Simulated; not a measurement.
# Li3Pb: single points about a listed cell

How do energy, forces, pressure and gap of Li3Pb change under moves of single atoms, further strains and shifts, distortions that keep the symmetry? Each case is one self-consistent run.

Method: DFT PBE, scalar-relativistic, plane waves, PAW.

1 further run of the same task is left out (set aside as unsound or not needed).

## (1) The structure to begin with

It takes space group Fm-3m (No. 225, cubic). Conventional cell: a = 6.687 Å, b = 6.687 Å, c = 6.687 Å, α = 90.00°, β = 90.00°, γ = 90.00°. Li (site symmetry m-3m) is surrounded by 8 Li at 2.90 Å. Li (site symmetry -43m) is surrounded by 4 Li at 2.90 Å and 4 Pb at 2.90 Å. Pb (site symmetry m-3m) is surrounded by 8 Li at 2.90 Å.

Coordinates:

```
CELL_PARAMETERS angstrom
0.00000 3.34350 3.34350
3.34350 0.00000 3.34350
3.34350 3.34350 0.00000
ATOMIC_POSITIONS crystal
Li 0.50000 0.50000 0.50000
Li 0.25000 0.25000 0.25000
Li 0.75000 0.75000 0.75000
Pb 0.00000 0.00000 0.00000
```

The structure comes from the Crystallography Open Database.

## (2) A change within the space group

What differs from the listed cell: strain xx, yy, zz, yz, xz, xy = +1.4, +1.4, +1.4, +0.0, +0.0, +0.0 %.

File input.yaml:

```yaml
crystal:
  lattice:
    - [0.0, 3.391679835, 3.391679835]
    - [3.391679835, 0.0, 3.391679835]
    - [3.391679835, 3.391679835, 0.0]
  atoms:
    - { symbol: Li, position: [0.5, 0.5, 0.5] }
    - { symbol: Li, position: [0.25, 0.25, 0.25] }
    - { symbol: Li, position: [0.75, 0.75, 0.75] }
    - { symbol: Pb, position: [0.0, 0.0, 0.0] }
basis:
  ecutwfc: 420
kpoints:
  mp_grid: { grid: [12, 12, 12] }
hamiltonian:
  xc: pbe
scf:
  occupations: { method: gaussian, width: 0.1 }
output:
  forces: true
  stress: true
  eigenvalues: true
  populations: true
```

Run with:

```
$ dft run input.yaml --threads 1 --pin off --max-ram 1331MiB --backend cpu --events-out ev --progress --plain --runs-dir out
```

Log (excerpt; [...] marks lines left out):

```text
Warning: RAYON_NUM_THREADS=1 ignored (pool sized by the plan → 1); use --threads N
[...]
Pseudopotentials: kind: paw
Pseudopotential: Li, paw, valence charge 3, recommended cutoff 420 eV (normal), Li.paw
Pseudopotential: Pb, paw, valence charge 14, recommended cutoff 420 eV (normal), Pb.paw
Functional definition: PBE
[...]
Crystal: 4 atoms, lattice volume = 78.032 Å³
Basis set: ecut = 420 eV, 1471 PW (Γ), exchange–correlation on 72×72×72 points (8 copies of the dense FFT grid, shifted against one another)
Bands: 16, of which v1, the nominal top of the filled ones, is band 12 counted from 1 (11 counted from 0)
Symmetry: 48 space group operations
Space group: Fm-3m (ITA 225), of the structure as read, at distance tolerance 4.3e-5 Å
k-points: 72 of 1728
[...]
SCF iter   1: F=—  HF=-12521.781745 eV  |F-HF|=—  |Δ(HF+E_count)|=         —  Δρ=9.87e-4  dr2=5.30e-4  ethr=1.77e-3  ⟨swp⟩=5.9  Hψ=5750  notcnv=0
[...]
SCF iter   6: F=-12521.780527 eV  HF=-12521.780527 eV  |F-HF|=1.42e-8  |Δ(HF+E_count)|=   6.85e-8  Δρ=4.39e-6  dr2=3.07e-8  ethr=4.35e-10  ⟨swp⟩=6.7  Hψ=5156  notcnv=0
[...]
SCF converged after 6 iterations
Free energy (F): -12521.780527 eV
[...]
E sigma→0 (E₀):  -12521.776059 eV
Entropy (-TS):   -0.008935 eV (-2.234 meV/atom)
Fermi energy:    5.054192 eV
[...]
--- Forces (eV/Å), atoms counted from 1 ---
  atom   1  Li     0.00000000     0.00000000     0.00000000
  atom   2  Li    -0.00000000     0.00000000     0.00000000
  atom   3  Li    -0.00000000     0.00000000     0.00000000
  atom   4  Pb    -0.00000000     0.00000000     0.00000000
[...]
--- Stress (GPa, compression-positive) ---
       -0.870651       0.000000      -0.000000
        0.000000      -0.870651      -0.000000
        0.000000       0.000000      -0.870651
  P = ⅓ Tr σ = -0.8707 GPa (-8.707 kbar)
--- Band table (eV; the first three rows and the last of 72) ---
  k-point 0: bands = ["-41.5041", "-41.0235", "-41.0181", "-11.1905", "-11.1905", "-11.1905", "-11.1559", "-11.1559", "-3.6508", "6.2949", "6.2949", "6.2949", "7.0950", "8.4801", "8.4801", "8.4801"]
[...]
--- Löwdin populations: 4 sites ---
  site symbol       q [e]
     0     Li      2.4519
     1     Li      2.4338
     2     Li      2.4338
     3     Pb     15.4146
  spilling = 0.011560 (of n_electrons = 23.000000)
```

Wall time 7.5 s (1 thread of an Arm CPU, shared host); peak memory 0.37 GiB.

Per atom:

```tsv
atom	Löwdin electrons
Li1	2.45
Li2	2.43
Li3	2.43
Pb4	15.41
```

The Löwdin counts miss 0.27 of the 23 electrons, which the atomic orbitals do not span, so they are no charges.

## (3) A distortion that keeps the symmetry

What differs from the listed cell: strain xx, yy, zz, yz, xz, xy = +0.8, +0.8, +0.8, +0.0, +0.0, +0.0 %.

Edit input.yaml of step 2 so:

```diff
@@ -2,5 +2,5 @@
   lattice:
-    - [0.0, 3.391679835, 3.391679835]
-    - [3.391679835, 0.0, 3.391679835]
-    - [3.391679835, 3.391679835, 0.0]
+    - [0.0, 3.370214565, 3.370214565]
+    - [3.370214565, 0.0, 3.370214565]
+    - [3.370214565, 3.370214565, 0.0]
   atoms:
```

Run with:

```
$ dft run input.yaml --threads 1 --pin off --max-ram 1331MiB --backend cpu --events-out ev --progress --plain --runs-dir out
```

Log (excerpt; [...] marks lines left out):

```text
Warning: RAYON_NUM_THREADS=1 ignored (pool sized by the plan → 1); use --threads N
[...]
[... 4 set-up lines as earlier in the session ...]
[...]
Crystal: 4 atoms, lattice volume = 76.560 Å³
Basis set: ecut = 420 eV, 1459 PW (Γ), exchange–correlation on 64×64×64 points (8 copies of the dense FFT grid, shifted against one another)
Bands: 16, of which v1, the nominal top of the filled ones, is band 12 counted from 1 (11 counted from 0)
[... 1 set-up line as earlier in the session ...]
Space group: Fm-3m (ITA 225), of the structure as read, at distance tolerance 4.2e-5 Å
k-points: 72 of 1728
[...]
SCF iter   1: F=—  HF=-12521.787797 eV  |F-HF|=—  |Δ(HF+E_count)|=         —  Δρ=9.55e-4  dr2=4.90e-4  ethr=1.77e-3  ⟨swp⟩=5.9  Hψ=5791  notcnv=0
[...]
E sigma→0 (E₀):  -12521.782123 eV
Entropy (-TS):   -0.008863 eV (-2.216 meV/atom)
Fermi energy:    5.201875 eV
[...]
--- Forces (eV/Å), atoms counted from 1 ---
  atom   1  Li     0.00000000    -0.00000000     0.00000000
  atom   2  Li     0.00000000     0.00000000     0.00000000
  atom   3  Li     0.00000000    -0.00000000     0.00000000
  atom   4  Pb    -0.00000000     0.00000000     0.00000000
[...]
--- Stress (GPa, compression-positive) ---
       -0.434551       0.000000      -0.000000
        0.000000      -0.434551       0.000000
        0.000000       0.000000      -0.434551
  P = ⅓ Tr σ = -0.4346 GPa (-4.346 kbar)
--- Band table (eV; the first three rows and the last of 72) ---
  k-point 0: bands = ["-41.3218", "-40.8440", "-40.8381", "-11.0471", "-11.0471", "-11.0471", "-11.0108", "-11.0108", "-3.5516", "6.4671", "6.4671", "6.4671", "7.3676", "8.6583", "8.6583", "8.6583"]
[...]
--- Löwdin populations: 4 sites ---
  site symbol       q [e]
     0     Li      2.4483
     1     Li      2.4297
     2     Li      2.4297
     3     Pb     15.4258
  spilling = 0.011588 (of n_electrons = 23.000000)
```

Wall time 7.4 s (1 thread of an Arm CPU, shared host); peak memory 0.36 GiB.

By site:

```tsv
atom	Löwdin electrons
Li1	2.45
Li2	2.43
Li3	2.43
Pb4	15.43
```

The Löwdin counts miss 0.27 of the 23 electrons, which the atomic orbitals do not span, so they are no charges.

## (4) A run with other settings

Edit input.yaml of step 3 so:

```diff
@@ -18,6 +18,6 @@
   occupations: { method: gaussian, width: 0.1 }
+  max_iter: [1, 2]
 output:
   forces: true
+  eigenvalues: true
   stress: true
-  eigenvalues: true
-  populations: true
```

Run with:

```
$ dft run input.yaml --threads 1 --pin off --max-ram 1331MiB --backend cpu --events-out ev --progress --plain --runs-dir out
```

Log:

```text
Error: YAML parse error: error: line 19 column 13: expected string scalar
  --> <input>:19:13
   |
17 | scf:
18 |   occupations: { method: gaussian, width: 0.1 }
19 |   max_iter: [1, 2]
   |             ^ expected string scalar
20 | output:
21 |   forces: true
   |
```

Run time: 0.01 s. Hardware: 1 thread, shared host; peak memory 0.05 GiB.

## (5) What went wrong

The run ended at the input check. The line that matters: «line 19 column 13: expected string scalar»

The suspect setting: scf.max_iter is [1, 2]. The parser can't turn the typed value into what the key holds.

What to do: delete scf.max_iter (the default then holds).

## (6) A distortion of lower symmetry

The change: strain xx, yy, zz, yz, xz, xy = +2.0, +2.0, +2.0, -2.0, -2.0, -2.0 %; atoms moved by 0.25 Å root mean square, at most 0.36 Å.

File input.yaml:

```yaml
crystal:
  lattice:
    - [-0.13374, 3.34503801, 3.34503801]
    - [3.34503801, -0.13374, 3.34503801]
    - [3.34503801, 3.34503801, -0.13374]
  atoms:
    - { symbol: Li, position: [0.5239454228, 0.5239454228, 0.5239454228] }
    - { symbol: Li, position: [0.2655507197, 0.2655507197, 0.2655507197] }
    - { symbol: Li, position: [0.7418371308, 0.7418371308, 0.7418371308] }
    - { symbol: Pb, position: [-0.0313332734, -0.0313332734, -0.0313332734] }
basis:
  ecutwfc: 420
kpoints:
  mp_grid: { grid: [9, 9, 9] }
hamiltonian:
  xc: pbe
scf:
  occupations: { method: gaussian, width: 0.1 }
output:
  forces: true
  stress: true
  eigenvalues: true
```

Run with:

```
$ dft run input.yaml --threads 1 --pin off --max-ram 1331MiB --backend cpu --events-out ev --progress --plain --runs-dir out
```

Log (excerpt; [...] marks lines left out):

```text
Warning: RAYON_NUM_THREADS=1 ignored (pool sized by the plan → 1); use --threads N
[...]
[... 4 set-up lines as earlier in the session ...]
[...]
Crystal: 4 atoms, lattice volume = 79.344 Å³
Basis set: ecut = 420 eV, 1543 PW (Γ), exchange–correlation on 64×64×64 points (8 copies of the dense FFT grid, shifted against one another)
Bands: 16, of which v1, the nominal top of the filled ones, is band 12 counted from 1 (11 counted from 0)
Symmetry: 6 space group operations
Space group: R3m (ITA 160), of the structure as read, at distance tolerance 4.3e-5 Å
k-points: 85 of 729 (time reversal used)
[...]
SCF converged after 6 iterations
Free energy (F): -12521.432183 eV
[...]
E sigma→0 (E₀):  -12521.428400 eV
Entropy (-TS):   -0.007565 eV (-1.891 meV/atom)
Fermi energy:    4.893278 eV
[...]
--- Forces (eV/Å), atoms counted from 1 ---
  atom   1  Li    -0.30303972    -0.30303972    -0.30303972
  atom   2  Li    -0.18819107    -0.18819107    -0.18819107
  atom   3  Li    -0.16752470    -0.16752470    -0.16752470
  atom   4  Pb     0.65866618     0.65866618     0.65866618
[...]
--- Stress (GPa, compression-positive) ---
       -0.020437       1.947633       1.947633
        1.947633      -0.020437       1.947633
        1.947633       1.947633      -0.020437
  P = ⅓ Tr σ = -0.0204 GPa (-0.204 kbar)
--- Band table (eV; the first three rows and the last of 85) ---
  k-point 0: bands = ["-41.6611", "-41.2879", "-41.2334", "-11.4152", "-11.3624", "-11.3624", "-11.3290", "-11.3290", "-3.7867", "5.8331", "5.8331", "6.1985", "6.9721", "8.0776", "8.0776", "8.5141"]
[...]
```

Wall time 13 s (1 thread of an Arm CPU, shared host); peak memory 0.4 GiB.

## (7) A change within a subgroup

What differs from the listed cell: strain xx, yy, zz, yz, xz, xy = -2.6, -2.6, -2.6, -2.0, -2.0, +2.0 %; atoms moved by 0.15 Å root mean square, at most 0.21 Å.

File input.yaml:

```yaml
crystal:
  lattice:
    - [0.0, 3.190200525, 3.190200525]
    - [3.190200525, 0.0, 3.190200525]
    - [3.323940525, 3.323940525, -0.13374]
  atoms:
    - { symbol: Li, position: [0.5, 0.5, 0.5] }
    - { symbol: Li, position: [0.2683153114, 0.2683153114, 0.1950540659] }
    - { symbol: Li, position: [0.7316846886, 0.7316846886, 0.8049459341] }
    - { symbol: Pb, position: [0.0, 0.0, 0.0] }
basis:
  ecutwfc: 420
kpoints:
  mp_grid: { grid: [12, 12, 10] }
hamiltonian:
  xc: pbe
scf:
  occupations: { method: gaussian, width: 0.1 }
output:
  forces: true
  stress: true
  eigenvalues: true
  write_density: true
  write_potential: true
  elf: true
  volumetric_format: npy
```

Run with:

```
$ dft run input.yaml --threads 1 --pin off --max-ram 1331MiB --backend cpu --events-out ev --progress --plain --runs-dir out
```

Log (excerpt; [...] marks lines left out):

```text
Warning: crystal.symmetry: narrowed to the stabiliser of the k-point mesh — unitary ops 12 → 4; excluded 8 operations that carry a point of the 12×12×10 mesh (shift [0, 0, 0]) off the mesh (the run samples exactly the mesh kpoints.mp_grid names, as under crystal.symmetry.detect: false, [...]
Warning: RAYON_NUM_THREADS=1 ignored (pool sized by the plan → 1); use --threads N
[...]
[... 4 set-up lines as earlier in the session ...]
[...]
Crystal: 4 atoms, lattice volume = 69.019 Å³
Basis set: ecut = 420 eV, 1333 PW (Γ), exchange–correlation on 64×64×64 points (8 copies of the dense FFT grid, shifted against one another)
Bands: 16, of which v1, the nominal top of the filled ones, is band 12 counted from 1 (11 counted from 0)
Symmetry: 4 space group operations
k-points: 398 of 1440
[...]
SCF iter   1: F=—  HF=-12521.586980 eV  |F-HF|=—  |Δ(HF+E_count)|=         —  Δρ=9.04e-4  dr2=6.35e-4  ethr=1.77e-3  ⟨swp⟩=5.9  Hψ=32846  notcnv=0
[...]
SCF iter   7: F=-12521.585544 eV  HF=-12521.585544 eV  |F-HF|=3.15e-10  |Δ(HF+E_count)|=   1.16e-7  Δρ=1.55e-6  dr2=1.99e-9  ethr=4.35e-10  ⟨swp⟩=9.4  Hψ=37614  notcnv=0
[...]
SCF converged after 7 iterations
Free energy (F): -12521.585544 eV
[...]
E sigma→0 (E₀):  -12521.582769 eV
Entropy (-TS):   -0.005550 eV (-1.387 meV/atom)
Fermi energy:    6.033825 eV
[...]
--- Forces (eV/Å), atoms counted from 1 ---
  atom   1  Li     0.00000000     0.00000000     0.00000000
  atom   2  Li     0.27499446     0.27499446    -0.27368002
  atom   3  Li    -0.27499446    -0.27499446     0.27368002
  atom   4  Pb     0.00000000     0.00000000     0.00000000
[...]
--- Stress (GPa, compression-positive) ---
        3.543394      -1.723361       1.690112
       -1.723361       3.543394       1.690112
        1.690112       1.690112       3.543063
  P = ⅓ Tr σ = 3.5433 GPa (35.433 kbar)
--- Band table (eV; the first three rows and the last of 398) ---
  k-point 0: bands = ["-40.3127", "-39.8110", "-39.7980", "-10.2721", "-10.2716", "-10.2417", "-10.2087", "-10.2087", "-3.0012", "7.1811", "7.4595", "7.4599", "8.5498", "9.8676", "9.8677", "9.9176"]
[...]
```

It took 36 s on 1 thread of an Arm CPU, shared host; peak memory 0.59 GiB.

Sizes of the forces (eV/Å): Li1 0.00, Li2 0.48, Li3 0.48, Pb4 0.00.

(Part 1 of 2 ends here.)
